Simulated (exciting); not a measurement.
Wanted: the native input for an exciting sodium run.

- Task: single point
- Functional: PBEsol
- Potentials or basis: all-electron LAPW+lo, shipped species files, valence relativity iora*
- rgkmax: 9
- k mesh: 7 × 7 × 7
- Occupations: fermi-dirac, width 0.05 eV
- Spin: no spin polarisation
- gmaxvr (cutoff of density and potential): 14 1/bohr
- lmaxapw (and lmaxmat): 10
- lmaxvr: 8
- nempty: 30
- Valence relativity: iora*
- epsengy: 1e-05 Ha
- epspot: 1e-05 Ha
- maxscl: 60
- Muffin-tin radii: Pt 2.3, Rh 2.3 bohr

Crystal: Pt3Rh.

```xyz
4
Lattice="3.9099 0.0000 0.0000 0.0000 3.9099 0.0000 0.0000 0.0000 3.9099" Properties=species:S:1:pos:R:3 pbc="T T T"
Pt    0.0000    0.0000    1.9549
Pt    0.0000    1.9549    0.0000
Pt    1.9549    0.0000    0.0000
Rh    1.9549    1.9549    1.9549
```

The cell comes from a database or a generator and needn't be the stable form of this composition.

The input as run:

input.xml

```xml
<input>
  <title>Pt3Rh</title>
  <structure speciespath="./" tshift="false">
    <crystal scale="1">
      <basevect>7.388581573511 0.000000000000 0.000000000000</basevect>
      <basevect>0.000000000000 7.388581573511 0.000000000000</basevect>
      <basevect>0.000000000000 0.000000000000 7.388581573511</basevect>
    </crystal>
    <species speciesfile="Pt.xml" rmt="2.3">
      <atom coord="0.000000000000 0.000000000000 0.500000000000"/>
      <atom coord="0.000000000000 0.500000000000 0.000000000000"/>
      <atom coord="0.500000000000 0.000000000000 0.000000000000"/>
    </species>
    <species speciesfile="Rh.xml" rmt="2.3">
      <atom coord="0.500000000000 0.500000000000 0.500000000000"/>
    </species>
  </structure>
  <groundstate do="fromscratch" ngridk="7 7 7" rgkmax="9" gmaxvr="14" lmaxapw="10" lmaxmat="10" lmaxvr="8" xctype="GGA_PBE_SOL" stype="Fermi Dirac" swidth="0.00183747" nempty="30" ValenceRelativity="iora*" epsengy="1e-05" epspot="1e-05" maxscl="60" tforce="true" outputlevel="normal"/>
</input>
```

Potentials or basis: all-electron LAPW+lo, shipped species files, valence relativity iora*.

Run with:

```sh
$ OMP_NUM_THREADS=1 exciting_smp
```

Results of the run:

* Band gap on the k mesh: none (metal or under the smearing width)
* All electrons inside the program's atomic spheres: Pt 75.75; Rh 43.13 (radii Pt 2.3, Rh 2.3 bohr)

Caveat: the log's total energy holds no entropy term; the free energy is that total less TS from the occupations.

Run time: 2.4 min on 1 thread of Intel(R) Xeon(R) 6975P-C (Granite Rapids), with other jobs on the host, peak memory 0.2 GiB.
